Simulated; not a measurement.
# C3H5AlO: single points with varied inputs, part 2 of 2

Gaussian basis; the settings change from run to run. Earlier steps stand in the parts before.

### Step 9. RPBE/def2-TZVP

This run has unrestricted orbitals, D3(BJ) dispersion.

File in.yaml:

```yaml
crystal:
  periodic: [false, false, false]
  atoms:
    - {symbol: C, position_ang: [-1.406165, -0.625989, 0.184512]}
    - {symbol: C, position_ang: [-0.068216, -0.021638, -0.029701]}
    - {symbol: C, position_ang: [1.012327, 0.045339, 0.790179]}
    - {symbol: Al, position_ang: [1.741145, 0.952032, -0.688702]}
    - {symbol: O, position_ang: [0.108581, 0.570296, -1.265808]}
    - {symbol: H, position_ang: [-2.176367, 0.141067, 0.066523]}
    - {symbol: H, position_ang: [-1.487018, -1.077135, 1.172303]}
    - {symbol: H, position_ang: [-1.591661, -1.383360, -0.581952]}
    - {symbol: H, position_ang: [1.044929, -0.364753, 1.786483]}
    - {symbol: H, position_ang: [2.905544, 1.713041, -1.430737]}
basis:
  gaussian: {orbitals: def2-TZVP}
magnetization: {spin_polarized: true, initial_magnetization: 0}
hamiltonian: {xc: {name: RPBE}, dispersion: d3bj}
```

Run with:

```bash
$ dft run in.yaml --threads 2 --pin off --events-out ev --progress --plain --max-ram 4352MiB
```

Standard output:

```text
Functional definition: RPBE
  name "RPBE"
  cite "Hammer, Hansen & Nørskov, Phys. Rev. B 59, 7413 (1999) doi:10.1103/PhysRevB.59.7413"
  cite "Perdew, Burke & Ernzerhof, Phys. Rev. Lett. 77, 3865 (1996) doi:10.1103/PhysRevLett.77.3865"
  parameter kappa = 0.804
  parameter beta = 0.06672455060314922
  exchange = rpbe_x(kappa = kappa, mu = beta*pi^2/3)
  correlation = pbe_c(beta = beta)
1170 factors; their error is unknown
mean field evaluation 1: about -11822.2941 eV, gradient 5.9e1 eV
mean field evaluation 2: about -11738.5616 eV, gradient 1.2e2 eV
mean field evaluation 4: about -11836.0783 eV, gradient 2.1e1 eV
mean field evaluation 8: about -11838.0648 eV, gradient 3.7e-1 eV
mean field evaluation 16: about -11838.0402 eV, gradient 1.7e-4 eV
mean field -11838.04021409 eV, -435.0399537561 hartree, gradient 3.0e-5 eV, S^2 0.000000; 0 other end points of the search recorded, 0 dependent functions left out
reference -11838.04026110 eV, -435.0399554836 hartree; 22, 22 occupied and 169, 169 virtual orbitals, 1170 factors
Total energy: -11839.18201224 eV, -435.0819140642 hartree
```

Wall time 3.5 s (2 threads of AMD EPYC 7B13, shared host); peak memory 0.28 GiB.

⟨S²⟩ 0.000.

### Step 10. HSE06/aug-pcseg-2

This run has multiplicity 3, finite nuclei.

in.yaml, as its differences from that of step 9:

```diff
@@ -14,4 +14,5 @@
 basis:
-  gaussian: {orbitals: def2-TZVP}
-magnetization: {spin_polarized: true, initial_magnetization: 0}
-hamiltonian: {xc: {name: RPBE}, dispersion: d3bj}
+  gaussian: {orbitals: aug-pcseg-2, nuclear_model: gaussian}
+magnetization: {spin_polarized: true, initial_magnetization: 2}
+hamiltonian: {xc: {name: HSE06}}
+output: {forces: true}
```

Launched as before.

Standard output:

```text
Functional definition: HSE06
  name "HSE06"
  cite "Heyd, Scuseria & Ernzerhof, J. Chem. Phys. 118, 8207 (2003) doi:10.1063/1.1564060"
  cite "Krukau, Vydrov, Izmaylov & Scuseria, J. Chem. Phys. 125, 224106 (2006) doi:10.1063/1.2404663"
  cite "Heyd & Scuseria, J. Chem. Phys. 120, 7274 (2004) doi:10.1063/1.1668634"
  cite "Ernzerhof & Perdew, J. Chem. Phys. 109, 3313 (1998) doi:10.1063/1.476928"
  cite "Perdew, Burke & Ernzerhof, Phys. Rev. Lett. 77, 3865 (1996) doi:10.1103/PhysRevLett.77.3865"
  parent pbe
  parameter a = 0.25
  parameter omega = 0.11/bohr
  # The whole range is PBE's own exchange, as in plane waves. The composition of these papers is wPBEh.
  exchange = pbe_x - a*pbe_x_sr(omega) + a*exact_x_sr(omega)
  correlation = pbe_c
1446 factors; their error is unknown
193 factors; integrals over basis functions are off by at most 2.5e-6 eV
mean field evaluation 1: about -11797.4530 eV, gradient 6.6e1 eV
mean field evaluation 2: about -11450.4664 eV, gradient 2.2e2 eV
mean field evaluation 4: about -11820.2945 eV, gradient 3.6e1 eV
mean field evaluation 8: about -11825.7669 eV, gradient 4.6e-1 eV
mean field evaluation 16: about -11825.7783 eV, gradient 1.8e-3 eV
mean field -11825.77832726 eV, -434.5893377263 hartree, gradient 6.2e-5 eV, S^2 2.008181; 0 other end points of the search recorded, 0 dependent functions left out
the calculation of the forces begins
reference -11825.77842951 eV, -434.5893414839 hartree; 23, 21 occupied and 326, 328 virtual orbitals, 1446 factors
Total energy: -11825.77842951 eV, -434.5893414839 hartree
Atom 0 at    -1.406165    -0.625989     0.184512 Å, force     0.297843     0.144840    -0.071135 eV/Å
Atom 1 at    -0.068216    -0.021638    -0.029701 Å, force    -5.576565    -0.716816    -3.359093 eV/Å
Atom 2 at     1.012327     0.045339     0.790179 Å, force     3.385375     0.576216     1.703668 eV/Å
Atom 3 at     1.741145     0.952032    -0.688702 Å, force     2.062189     1.091629    -0.706807 eV/Å
Atom 4 at     0.108581     0.570296    -1.265808 Å, force     0.282803    -0.862475     2.290173 eV/Å
Atom 5 at    -2.176367     0.141067     0.066523 Å, force    -0.174173    -0.026801     0.051755 eV/Å
Atom 6 at    -1.487018    -1.077135     1.172303 Å, force    -0.037044    -0.006148    -0.018751 eV/Å
Atom 7 at    -1.591661    -1.383360    -0.581952 Å, force    -0.137842    -0.119660     0.012269 eV/Å
Atom 8 at     1.044929    -0.364753     1.786483 Å, force    -0.017334    -0.010623     0.009913 eV/Å
Atom 9 at     2.905544     1.713041    -1.430737 Å, force    -0.085251    -0.070160     0.088006 eV/Å
Dipole moment:    -0.263188    -0.259755     0.374088 e Å
```

Wall time 25 s (2 threads of AMD EPYC 7B13, shared host); peak memory 1.1 GiB.

Largest force 6.549 eV/Å, dipole 2.53 D, ⟨S²⟩ 2.008.

### Step 11. The runs in one table

```csv
level,charge,multiplicity,geometry,functions,energy (eV),time
SPW92/def2-SVP,0,1,shaken,99,-11733.122,1.1 s
PBE-QIDH/cc-pVTZ,0,1,"shaken, point charge",224,-11824.633,28 s
revPBE/def2-TZVP,1,2,relaxed,191,-11827.146,8.5 s
PBE-QIDH/cc-pVTZ,-1,2,shaken,224,-11824.489,14 s
PBE/aug-pcseg-2,0,1,relaxed,349,-11828.834,7 s
PBE0-DH/x2c-TZVPPall,0,3,relaxed,236,-11840.014,41 s
B3LYP/x2c-TZVPPall,-1,2,relaxed,236,-11853.976,9 s
RPBE/def2-TZVP,0,1,relaxed,191,-11839.182,3.5 s
HSE06/aug-pcseg-2,0,3,relaxed,349,-11825.778,25 s
```

### Step 12. What came out

The summary covers parts 1 to 2.

```
                                         quantity                       value
                                             runs                           9
                                         quickest       SPW92/def2-SVP, 1.1 s
                                          slowest  PBE0-DH/x2c-TZVPPall, 41 s
spread of total energies, same state and geometry                     10.3 eV
```

What this shows: Run time spans a factor of 37, from SPW92/def2-SVP to PBE0-DH/x2c-TZVPPall. The jobs differ in tasks and options as well as level. Total energies at one charge and spin differ by 10 eV between levels, so only differences within one level mean anything. At the PBE0-D4/def2-TZVP geometry and in the same state, runs without warnings or point charges leave forces up to 0.82 eV/Å (PBE/aug-pcseg-2), against 80.0 eV/Å where the atoms were moved.
